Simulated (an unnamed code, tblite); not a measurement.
# [Mn(bpy)2]2+ (C₂₀H₁₆MnN₄ (+2)): charged states by level of theory, part 3 of 4

What does removing or adding an electron cost or gain for [Mn(bpy)2]2+ (C₂₀H₁₆MnN₄ (+2))? Each charged state is run at several levels.

unnamed code, Gaussian basis; as each input shows. The steps go on from the part before.

## 10. Charge +3 quintet, PBE0-D4/def2-TZVP

Contents of in.yaml:

```yaml
crystal:
  periodic: [false, false, false]
  atoms:
    - {symbol: Mn, position_ang: [-0.000120, 0.000221, 0.000165]}
    - {symbol: N, position_ang: [0.530892, 0.510536, 1.843037]}
    - {symbol: C, position_ang: [-0.324046, 0.927783, 2.805544]}
    - {symbol: C, position_ang: [0.099665, 1.134146, 4.114919]}
    - {symbol: C, position_ang: [1.442601, 0.902128, 4.432712]}
    - {symbol: C, position_ang: [2.320718, 0.453805, 3.438870]}
    - {symbol: C, position_ang: [1.845955, 0.254084, 2.142881]}
    - {symbol: C, position_ang: [2.640240, -0.247381, 1.015546]}
    - {symbol: C, position_ang: [4.020724, -0.444882, 1.025793]}
    - {symbol: C, position_ang: [4.661168, -0.892878, -0.135666]}
    - {symbol: C, position_ang: [3.909661, -1.126853, -1.292712]}
    - {symbol: C, position_ang: [2.533728, -0.922984, -1.250234]}
    - {symbol: N, position_ang: [1.915021, -0.506041, -0.121200]}
    - {symbol: H, position_ang: [-1.367291, 1.092255, 2.516630]}
    - {symbol: H, position_ang: [-0.617911, 1.469818, 4.868895]}
    - {symbol: H, position_ang: [1.805409, 1.058712, 5.453668]}
    - {symbol: H, position_ang: [3.364972, 0.246165, 3.683905]}
    - {symbol: H, position_ang: [4.602987, -0.235662, 1.926243]}
    - {symbol: H, position_ang: [5.744924, -1.047704, -0.138102]}
    - {symbol: H, position_ang: [4.378167, -1.462325, -2.222237]}
    - {symbol: H, position_ang: [1.910140, -1.089266, -2.134698]}
    - {symbol: N, position_ang: [-1.517325, 1.199306, -0.445801]}
    - {symbol: C, position_ang: [-1.641112, 2.478559, -0.021991]}
    - {symbol: C, position_ang: [-2.659957, 3.303795, -0.488387]}
    - {symbol: C, position_ang: [-3.572024, 2.788946, -1.416484]}
    - {symbol: C, position_ang: [-3.431015, 1.470731, -1.866185]}
    - {symbol: C, position_ang: [-2.388240, 0.685878, -1.374756]}
    - {symbol: C, position_ang: [-2.097722, -0.693022, -1.783996]}
    - {symbol: C, position_ang: [-2.909844, -1.480795, -2.599295]}
    - {symbol: C, position_ang: [-2.531414, -2.798853, -2.881025]}
    - {symbol: C, position_ang: [-1.349646, -3.310545, -2.333431]}
    - {symbol: C, position_ang: [-0.569090, -2.482329, -1.532590]}
    - {symbol: N, position_ang: [-0.928836, -1.203288, -1.275687]}
    - {symbol: H, position_ang: [-0.903671, 2.844160, 0.700084]}
    - {symbol: H, position_ang: [-2.730069, 4.333500, -0.126636]}
    - {symbol: H, position_ang: [-4.385593, 3.413699, -1.798960]}
    - {symbol: H, position_ang: [-4.123544, 1.068697, -2.609418]}
    - {symbol: H, position_ang: [-3.843454, -1.081090, -3.002063]}
    - {symbol: H, position_ang: [-3.164164, -3.425867, -3.517409]}
    - {symbol: H, position_ang: [-1.030693, -4.339998, -2.519310]}
    - {symbol: H, position_ang: [0.359799, -2.845158, -1.080578]}
basis:
  gaussian: {orbitals: def2-TZVP, fitting: {mean_field: def2-universal-jkfit}, initial_orbitals: start.molden}
total_charge: 3
magnetization: {spin_polarized: true, initial_magnetization: 4}
hamiltonian: {xc: pbe0, dispersion: d4}
scf: {omitted_lower_state_checks: [starts]}
output: {orbitals: {seedname: orbitals}}
```

Launch:

```sh
$ dft run in.yaml --threads 2 --pin off --events-out ev --progress --plain --max-ram 22528MiB --backend cuda --devices 0, --max-vram 18GiB
```

What it wrote (excerpt; [...] marks lines left out):

```text
Functional definition: PBE0
  name "PBE0"
  cite "Adamo & Barone, J. Chem. Phys. 110, 6158 (1999) doi:10.1063/1.478522"
  cite "Perdew, Burke & Ernzerhof, Phys. Rev. Lett. 77, 3865 (1996) doi:10.1103/PhysRevLett.77.3865"
  parent pbe
[...]
2360 factors; integrals over basis functions are off by at most 3.9e-1 eV
[...]
mean field -58228.84945752 eV, -2139.8707486321 hartree, gradient 2.0e-5 eV, S^2 6.075582; 0 other end points of the search recorded, 0 dependent functions left out
reference -58228.84952152 eV, -2139.8707509840 hartree; 95, 91 occupied and 790, 794 virtual orbitals, 2360 factors
Total energy: -58230.32971022 eV, -2139.9251469154 hartree
Checks for a lower state left out: starts
```

Run time: 16 s. Hardware: 1 × H100 (card shared with other runs) with 2 threads of AMD EPYC 7R13, shared host.

From the report: HOMO -16.99 eV, LUMO -14.29 eV (over both spins); ⟨S²⟩ 6.076 (pure: 6.00).

## 11. Charge +3 quintet, PBE-D4/def2-TZVP

in.yaml, as its differences from that of step 10:

```diff
@@ -48,3 +48,3 @@
 magnetization: {spin_polarized: true, initial_magnetization: 4}
-hamiltonian: {xc: pbe0, dispersion: d4}
+hamiltonian: {xc: pbe, dispersion: d4}
 scf: {omitted_lower_state_checks: [starts]}
```

Same command.

What it wrote (excerpt; [...] marks lines left out):

```text
Functional definition: PBE
  name "PBE"
  cite "Perdew, Burke & Ernzerhof, Phys. Rev. Lett. 77, 3865 (1996) doi:10.1103/PhysRevLett.77.3865"
  parent pbe
[...]
2360 factors; integrals over basis functions are off by at most 3.9e-1 eV
[...]
mean field -58227.07963396 eV, -2139.8057088159 hartree, gradient 2.5e-5 eV, S^2 6.049254; 0 other end points of the search recorded, 0 dependent functions left out
reference -58227.07971934 eV, -2139.8057119534 hartree; 95, 91 occupied and 790, 794 virtual orbitals, 2360 factors
Total energy: -58228.78754411 eV, -2139.8684733562 hartree
Checks for a lower state left out: starts
```

It took 12 s on 1 × H100 (card shared with other runs) with 2 threads of AMD EPYC 7R13, shared host.

HOMO -16.14 eV, LUMO -14.98 eV (over both spins); ⟨S²⟩ 6.049 (pure: 6.00).

## 12. Adiabatic ionisation energy

Charged state less starting state, sextet to quintet; the starting state's energies are those of its earlier runs.

| level | adiabatic ionisation energy (eV) | time |
| --- | --- | --- |
| PBE-D4/def2-TZVP | +13.19 | 23 s |
| PBE0-D4/def2-TZVP | +13.95 | 30 s |

Times add the two runs; a level without a time comes out of a correlated run.

## 13. Charge +1 quintet at the fixed geometry, PBE0-D4/def2-TZVP

Contents of in.yaml:

```yaml
crystal:
  periodic: [false, false, false]
  atoms:
    - {symbol: Mn, position_ang: [0.000719, 0.001760, -0.001011]}
    - {symbol: N, position_ang: [0.553590, 0.003960, 2.029550]}
    - {symbol: C, position_ang: [-0.291167, 0.006671, 3.077461]}
    - {symbol: C, position_ang: [0.154407, 0.010431, 4.396499]}
    - {symbol: C, position_ang: [1.531284, 0.011869, 4.630416]}
    - {symbol: C, position_ang: [2.410160, 0.008855, 3.545507]}
    - {symbol: C, position_ang: [1.897305, 0.004757, 2.243525]}
    - {symbol: C, position_ang: [2.752020, 0.000859, 1.031101]}
    - {symbol: C, position_ang: [4.150625, -0.002255, 1.076652]}
    - {symbol: C, position_ang: [4.877151, -0.006406, -0.115654]}
    - {symbol: C, position_ang: [4.194178, -0.007577, -1.333871]}
    - {symbol: C, position_ang: [2.802111, -0.004203, -1.310337]}
    - {symbol: N, position_ang: [2.098960, -0.000159, -0.162589]}
    - {symbol: H, position_ang: [-1.362091, 0.005670, 2.847530]}
    - {symbol: H, position_ang: [-0.565863, 0.012456, 5.217756]}
    - {symbol: H, position_ang: [1.922206, 0.015253, 5.651517]}
    - {symbol: H, position_ang: [3.486449, 0.009959, 3.722271]}
    - {symbol: H, position_ang: [4.678738, -0.001789, 2.030980]}
    - {symbol: H, position_ang: [5.970239, -0.008909, -0.090560]}
    - {symbol: H, position_ang: [4.725661, -0.010972, -2.288213]}
    - {symbol: H, position_ang: [2.225730, -0.004768, -2.241752]}
    - {symbol: N, position_ang: [-1.329269, 1.340615, -0.932450]}
    - {symbol: C, position_ang: [-1.262230, 2.683962, -0.880519]}
    - {symbol: C, position_ang: [-2.184038, 3.503722, -1.526046]}
    - {symbol: C, position_ang: [-3.213112, 2.899776, -2.251819]}
    - {symbol: C, position_ang: [-3.285353, 1.506536, -2.307665]}
    - {symbol: C, position_ang: [-2.326785, 0.739552, -1.636069]}
    - {symbol: C, position_ang: [-2.322711, -0.743806, -1.638286]}
    - {symbol: C, position_ang: [-3.277122, -1.514078, -2.312043]}
    - {symbol: C, position_ang: [-3.196755, -2.907057, -2.260876]}
    - {symbol: C, position_ang: [-2.163978, -3.507459, -1.537413]}
    - {symbol: C, position_ang: [-1.246769, -2.684524, -0.889389]}
    - {symbol: N, position_ang: [-1.321729, -1.341441, -0.936728]}
    - {symbol: H, position_ang: [-0.439195, 3.114530, -0.300046]}
    - {symbol: H, position_ang: [-2.092566, 4.590112, -1.458010]}
    - {symbol: H, position_ang: [-3.957487, 3.507792, -2.773093]}
    - {symbol: H, position_ang: [-4.086744, 1.029457, -2.873190]}
    - {symbol: H, position_ang: [-4.081582, -1.039788, -2.875545]}
    - {symbol: H, position_ang: [-3.937741, -3.517639, -2.783968]}
    - {symbol: H, position_ang: [-2.066202, -4.593521, -1.473010]}
    - {symbol: H, position_ang: [-0.421054, -3.112201, -0.310572]}
basis:
  gaussian: {orbitals: def2-TZVP, fitting: {mean_field: def2-universal-jkfit}}
total_charge: 1
magnetization: {spin_polarized: true, initial_magnetization: 4}
hamiltonian: {xc: pbe0, dispersion: d4}
scf: {omitted_lower_state_checks: [starts]}
output: {orbitals: {seedname: orbitals}}
```

The command is unchanged.

What it wrote (excerpt; [...] marks lines left out):

```text
Functional definition: PBE0
  name "PBE0"
  cite "Adamo & Barone, J. Chem. Phys. 110, 6158 (1999) doi:10.1063/1.478522"
  cite "Perdew, Burke & Ernzerhof, Phys. Rev. Lett. 77, 3865 (1996) doi:10.1103/PhysRevLett.77.3865"
  parent pbe
[...]
2360 factors; integrals over basis functions are off by at most 3.9e-1 eV
[...]
mean field -58250.24399065 eV, -2140.6569832228 hartree, gradient 2.3e-5 eV, S^2 6.883110; 0 other end points of the search recorded, 0 dependent functions left out
reference -58250.24405396 eV, -2140.6569855494 hartree; 96, 92 occupied and 789, 793 virtual orbitals, 2360 factors
Total energy: -58251.72181985 eV, -2140.7112924442 hartree
Checks for a lower state left out: starts
```

Wall time 27 s (1 × H100 (card shared with other runs) with 2 threads of AMD EPYC 7R13, shared host).

From the report: HOMO -6.25 eV, LUMO -5.59 eV (over both spins); ⟨S²⟩ 6.883 (pure: 6.00). Doubts: spin contamination.

## 14. Charge +1 quintet at the fixed geometry, PBE-D4/def2-TZVP

in.yaml, as its differences from that of step 13:

```diff
@@ -45,6 +45,6 @@
 basis:
-  gaussian: {orbitals: def2-TZVP, fitting: {mean_field: def2-universal-jkfit}}
+  gaussian: {orbitals: def2-TZVP, fitting: {mean_field: def2-universal-jkfit}, initial_orbitals: start.molden}
 total_charge: 1
 magnetization: {spin_polarized: true, initial_magnetization: 4}
-hamiltonian: {xc: pbe0, dispersion: d4}
+hamiltonian: {xc: pbe, dispersion: d4}
 scf: {omitted_lower_state_checks: [starts]}
```

Same command.

What it wrote (excerpt; [...] marks lines left out):

```text
Functional definition: PBE
  name "PBE"
  cite "Perdew, Burke & Ernzerhof, Phys. Rev. Lett. 77, 3865 (1996) doi:10.1103/PhysRevLett.77.3865"
  parent pbe
[...]
2360 factors; integrals over basis functions are off by at most 3.9e-1 eV
[...]
mean field -58248.09464125 eV, -2140.5779960894 hartree, gradient 8.0e-6 eV, S^2 6.664076; 0 other end points of the search recorded, 0 dependent functions left out
reference -58248.09472602 eV, -2140.5779992044 hartree; 96, 92 occupied and 789, 793 virtual orbitals, 2360 factors
Total energy: -58249.80203564 eV, -2140.6407416759 hartree
Checks for a lower state left out: starts
```

Wall time 18 s (1 × H100 (card shared with other runs) with 2 threads of AMD EPYC 7R13, shared host); peak host memory 1.5 GiB.

HOMO -6.09 eV, LUMO -6.07 eV (over both spins); ⟨S²⟩ 6.664 (pure: 6.00). Doubts: spin contamination.

## 15. Charge +1 quintet at the fixed geometry, r2SCAN-D4/def2-TZVP

in.yaml, as its differences from that of step 14:

```diff
@@ -48,3 +48,3 @@
 magnetization: {spin_polarized: true, initial_magnetization: 4}
-hamiltonian: {xc: pbe, dispersion: d4}
+hamiltonian: {xc: r2scan, dispersion: d4}
 scf: {omitted_lower_state_checks: [starts]}
```

The command is unchanged.

What it wrote (excerpt; [...] marks lines left out):

```text
Functional definition: r2SCAN
  name "r2SCAN"
  cite "Furness, Kaplan, Ning, Perdew & Sun, J. Phys. Chem. Lett. 11, 8208 (2020) doi:10.1021/acs.jpclett.0c02405"
  cite "Furness, Kaplan, Ning, Perdew & Sun, J. Phys. Chem. Lett. 11, 9248 (2020) doi:10.1021/acs.jpclett.0c03077"
  parent r2scan
[...]
2360 factors; integrals over basis functions are off by at most 3.9e-1 eV
[...]
mean field -58272.71544095 eV, -2141.4827937896 hartree, gradient 2.4e-5 eV, S^2 6.814528; 0 other end points of the search recorded, 0 dependent functions left out
reference -58272.71547079 eV, -2141.4827948864 hartree; 96, 92 occupied and 789, 793 virtual orbitals, 2360 factors
Total energy: -58273.21827086 eV, -2141.5012724481 hartree
Checks for a lower state left out: starts
```

It took 19 s on 1 × H100 (card shared with other runs) with 2 threads of AMD EPYC 7R13, shared host; peak host memory 1.5 GiB.

From the report: HOMO -6.03 eV, LUMO -6.02 eV (over both spins); ⟨S²⟩ 6.815 (pure: 6.00). Doubts: spin contamination.

## 16. Charge +1 quintet at the fixed geometry, PBE-QIDH/def2-TZVP

in.yaml, as its differences from that of step 15:

```diff
@@ -48,4 +48,3 @@
 magnetization: {spin_polarized: true, initial_magnetization: 4}
-hamiltonian: {xc: r2scan, dispersion: d4}
+hamiltonian: {xc: {name: PBE-QIDH}}
 scf: {omitted_lower_state_checks: [starts]}
-output: {orbitals: {seedname: orbitals}}
```

Same command.

What it wrote (excerpt; [...] marks lines left out):

```text
Functional definition: PBE-QIDH
  name "PBE-QIDH"
  cite "Brémond, Sancho-García, Pérez-Jiménez & Adamo, J. Chem. Phys. 141, 031101 (2014) doi:10.1063/1.4890314"
  cite "Perdew, Burke & Ernzerhof, Phys. Rev. Lett. 77, 3865 (1996) doi:10.1103/PhysRevLett.77.3865"
[...]
2360 factors; integrals over basis functions are off by at most 3.9e-1 eV
[...]
mean field -58197.38147014 eV, -2138.7143214256 hartree, gradient 2.8e-6 eV, S^2 7.010327; 0 other end points of the search recorded, 0 dependent functions left out
29 core orbitals not correlated: weight in the atoms' cores, before any rotation towards them, 1.000 or more for the frozen orbitals, at most 0.000 for the correlated occupied ones
reference -58197.38149641 eV, -2138.7143223912 hartree; 67, 63 occupied and 789, 793 virtual orbitals, 2360 factors
second order -130.51911694 eV of doubles, -0.00000000 eV of singles
Total energy: -58240.88786873 eV, -2140.3131520841 hartree
Checks for a lower state left out: starts
```

It took 38 s on 1 × H100 (card shared with other runs) with 2 threads of AMD EPYC 7R13, shared host; peak host memory 5.5 GiB.

⟨S²⟩ 7.010 (pure: 6.00). Doubts: spin contamination.

## 17. Charge +1 quintet at the fixed geometry, BHLYP-D4/def2-TZVP

in.yaml, as its differences from that of step 16:

```diff
@@ -48,3 +48,4 @@
 magnetization: {spin_polarized: true, initial_magnetization: 4}
-hamiltonian: {xc: {name: PBE-QIDH}}
+hamiltonian: {xc: {name: BHLYP}, dispersion: d4}
 scf: {omitted_lower_state_checks: [starts]}
+output: {orbitals: {seedname: orbitals}}
```

Same command.

What it wrote (excerpt; [...] marks lines left out):

```text
Functional definition: BHLYP
  name "BHLYP"
  cite "Becke, J. Chem. Phys. 98, 1372 (1993) doi:10.1063/1.464304"
  cite "Becke, Phys. Rev. A 38, 3098 (1988) doi:10.1103/PhysRevA.38.3098"
  cite "Lee, Yang & Parr, Phys. Rev. B 37, 785 (1988) doi:10.1103/PhysRevB.37.785"
[...]
2360 factors; integrals over basis functions are off by at most 3.9e-1 eV
[...]
mean field -58270.46002344 eV, -2141.3999087251 hartree, gradient 7.3e-6 eV, S^2 6.940500; 0 other end points of the search recorded, 0 dependent functions left out
reference -58270.46039271 eV, -2141.3999222956 hartree; 96, 92 occupied and 789, 793 virtual orbitals, 2360 factors
Total energy: -58272.49709351 eV, -2141.4747696693 hartree
Checks for a lower state left out: starts
```

Run time: 18 s. Hardware: 1 × H100 (card shared with other runs) with 2 threads of AMD EPYC 7R13, shared host; peak host memory 1.5 GiB.

Report: HOMO -6.30 eV, LUMO -5.02 eV (over both spins); ⟨S²⟩ 6.940 (pure: 6.00). Doubts: spin contamination.

## 18. Charge +1 quintet at the fixed geometry, B2PLYP/def2-TZVP

in.yaml, as its differences from that of step 17:

```diff
@@ -48,4 +48,3 @@
 magnetization: {spin_polarized: true, initial_magnetization: 4}
-hamiltonian: {xc: {name: BHLYP}, dispersion: d4}
+hamiltonian: {xc: {name: B2PLYP}}
 scf: {omitted_lower_state_checks: [starts]}
-output: {orbitals: {seedname: orbitals}}
```

The command is unchanged.

What it wrote (excerpt; [...] marks lines left out):

```text
Functional definition: B2PLYP
  name "B2PLYP"
  cite "Grimme, J. Chem. Phys. 124, 034108 (2006) doi:10.1063/1.2148954"
  cite "Becke, Phys. Rev. A 38, 3098 (1988) doi:10.1103/PhysRevA.38.3098"
  cite "Lee, Yang & Parr, Phys. Rev. B 37, 785 (1988) doi:10.1103/PhysRevB.37.785"
[...]
2360 factors; integrals over basis functions are off by at most 3.9e-1 eV
[...]
mean field -58221.00879575 eV, -2139.5826096265 hartree, gradient 8.2e-10 eV, S^2 6.952392; 0 other end points of the search recorded, 0 dependent functions left out
29 core orbitals not correlated: weight in the atoms' cores, before any rotation towards them, 1.000 or more for the frozen orbitals, at most 0.000 for the correlated occupied ones
reference -58221.00914036 eV, -2139.5826222907 hartree; 67, 63 occupied and 789, 793 virtual orbitals, 2360 factors
second order -141.94745680 eV of doubles, -0.00000000 eV of singles
Total energy: -58259.33495369 eV, -2140.9910699526 hartree
Checks for a lower state left out: starts
```

Run time: 64 s. Hardware: 1 × H100 (card shared with other runs) with 2 threads of AMD EPYC 7R13, shared host; peak host memory 5.5 GiB.

⟨S²⟩ 6.952 (pure: 6.00). Doubts: spin contamination.

## 19. Vertical electron affinity

Starting state less charged state (positive: the electron is bound), sextet to quintet; the starting state's energies are those of its earlier runs.

| level | vertical electron affinity (eV) | time |
| --- | --- | --- |
| PBE-D4/def2-TZVP† | +7.83 | 28 s |
| r2SCAN-D4/def2-TZVP† | +7.68 | 31 s |
| PBE0-D4/def2-TZVP† | +7.45 | 41 s |
| BHLYP-D4/def2-TZVP† | +6.98 | 30 s |
| B2PLYP/def2-TZVP† | +7.20 | 79 s |
| PBE-QIDH/def2-TZVP† | +7.01 | 61 s |

Times add the two runs; a level without a time comes out of a correlated run. † marks a level with a doubtful state (flagged, unstable, out of aufbau order, or strongly spin-contaminated); such levels are left out of the summary.

## 20. Charge +3 septet at the fixed geometry, PBE0-D4/def2-TZVP

in.yaml, as its differences from that of step 18:

```diff
@@ -45,6 +45,7 @@
 basis:
-  gaussian: {orbitals: def2-TZVP, fitting: {mean_field: def2-universal-jkfit}, initial_orbitals: start.molden}
-total_charge: 1
-magnetization: {spin_polarized: true, initial_magnetization: 4}
-hamiltonian: {xc: {name: B2PLYP}}
+  gaussian: {orbitals: def2-TZVP, fitting: {mean_field: def2-universal-jkfit}}
+total_charge: 3
+magnetization: {spin_polarized: true, initial_magnetization: 6}
+hamiltonian: {xc: pbe0, dispersion: d4}
 scf: {omitted_lower_state_checks: [starts]}
+output: {orbitals: {seedname: orbitals}}
```

The command is unchanged.

What it wrote (excerpt; [...] marks lines left out):

```text
Functional definition: PBE0
  name "PBE0"
  cite "Adamo & Barone, J. Chem. Phys. 110, 6158 (1999) doi:10.1063/1.478522"
  cite "Perdew, Burke & Ernzerhof, Phys. Rev. Lett. 77, 3865 (1996) doi:10.1103/PhysRevLett.77.3865"
  parent pbe
[...]
2360 factors; integrals over basis functions are off by at most 3.9e-1 eV
[...]
mean field -58228.30734214 eV, -2139.8508262595 hartree, gradient 4.2e-5 eV, S^2 12.020023; 0 other end points of the search recorded, 0 dependent functions left out
reference -58228.30740844 eV, -2139.8508286959 hartree; 96, 90 occupied and 789, 795 virtual orbitals, 2360 factors
Total energy: -58229.70720374 eV, -2139.9022702242 hartree
Checks for a lower state left out: starts
```

Wall time 13 s (1 × H100 (card shared with other runs) with 2 threads of AMD EPYC 7R13, shared host); peak host memory 1.5 GiB.

Report: HOMO -16.25 eV, LUMO -15.69 eV (over both spins); ⟨S²⟩ 12.020 (pure: 12.00).

## 21. Charge +3 septet at the fixed geometry, PBE-D4/def2-TZVP

in.yaml, as its differences from that of step 20:

```diff
@@ -45,6 +45,6 @@
 basis:
-  gaussian: {orbitals: def2-TZVP, fitting: {mean_field: def2-universal-jkfit}}
+  gaussian: {orbitals: def2-TZVP, fitting: {mean_field: def2-universal-jkfit}, initial_orbitals: start.molden}
 total_charge: 3
 magnetization: {spin_polarized: true, initial_magnetization: 6}
-hamiltonian: {xc: pbe0, dispersion: d4}
+hamiltonian: {xc: pbe, dispersion: d4}
 scf: {omitted_lower_state_checks: [starts]}
```

Same command.

What it wrote (excerpt; [...] marks lines left out):

```text
Functional definition: PBE
  name "PBE"
  cite "Perdew, Burke & Ernzerhof, Phys. Rev. Lett. 77, 3865 (1996) doi:10.1103/PhysRevLett.77.3865"
  parent pbe
[...]
2360 factors; integrals over basis functions are off by at most 3.9e-1 eV
[...]
mean field -58226.11684621 eV, -2139.7703270186 hartree, gradient 1.9e-5 eV, S^2 12.013885; 0 other end points of the search recorded, 0 dependent functions left out
reference -58226.11693427 eV, -2139.7703302550 hartree; 96, 90 occupied and 789, 795 virtual orbitals, 2360 factors
Total energy: -58227.73414655 eV, -2139.8297617100 hartree
Checks for a lower state left out: starts
```

Run time: 12 s. Hardware: 1 × H100 (card shared with other runs) with 2 threads of AMD EPYC 7R13, shared host.

From the report: HOMO -15.24 eV, LUMO -15.87 eV (over both spins; with the spin held, an empty level of the minority spin lies below the top filled one); ⟨S²⟩ 12.014 (pure: 12.00).

## 22. Charge +3 septet at the fixed geometry, r2SCAN-D4/def2-TZVP

in.yaml, as its differences from that of step 21:

```diff
@@ -48,3 +48,3 @@
 magnetization: {spin_polarized: true, initial_magnetization: 6}
-hamiltonian: {xc: pbe, dispersion: d4}
+hamiltonian: {xc: r2scan, dispersion: d4}
 scf: {omitted_lower_state_checks: [starts]}
```

Same command.

What it wrote (excerpt; [...] marks lines left out):

```text
Functional definition: r2SCAN
  name "r2SCAN"
  cite "Furness, Kaplan, Ning, Perdew & Sun, J. Phys. Chem. Lett. 11, 8208 (2020) doi:10.1021/acs.jpclett.0c02405"
  cite "Furness, Kaplan, Ning, Perdew & Sun, J. Phys. Chem. Lett. 11, 9248 (2020) doi:10.1021/acs.jpclett.0c03077"
  parent r2scan
[...]
2360 factors; integrals over basis functions are off by at most 3.9e-1 eV
[...]
mean field -58250.78081986 eV, -2140.6767113324 hartree, gradient 4.5e-5 eV, S^2 12.020033; 0 other end points of the search recorded, 0 dependent functions left out
reference -58250.78084951 eV, -2140.6767124223 hartree; 96, 90 occupied and 789, 795 virtual orbitals, 2360 factors
Total energy: -58251.25540254 eV, -2140.6941519242 hartree
Checks for a lower state left out: starts
```

Run time: 11 s. Hardware: 1 × H100 (card shared with other runs) with 2 threads of AMD EPYC 7R13, shared host; peak host memory 1.5 GiB.

Report: HOMO -15.66 eV, LUMO -15.88 eV (over both spins; with the spin held, an empty level of the minority spin lies below the top filled one); ⟨S²⟩ 12.020 (pure: 12.00).

(Continued in part 4 of 4.)
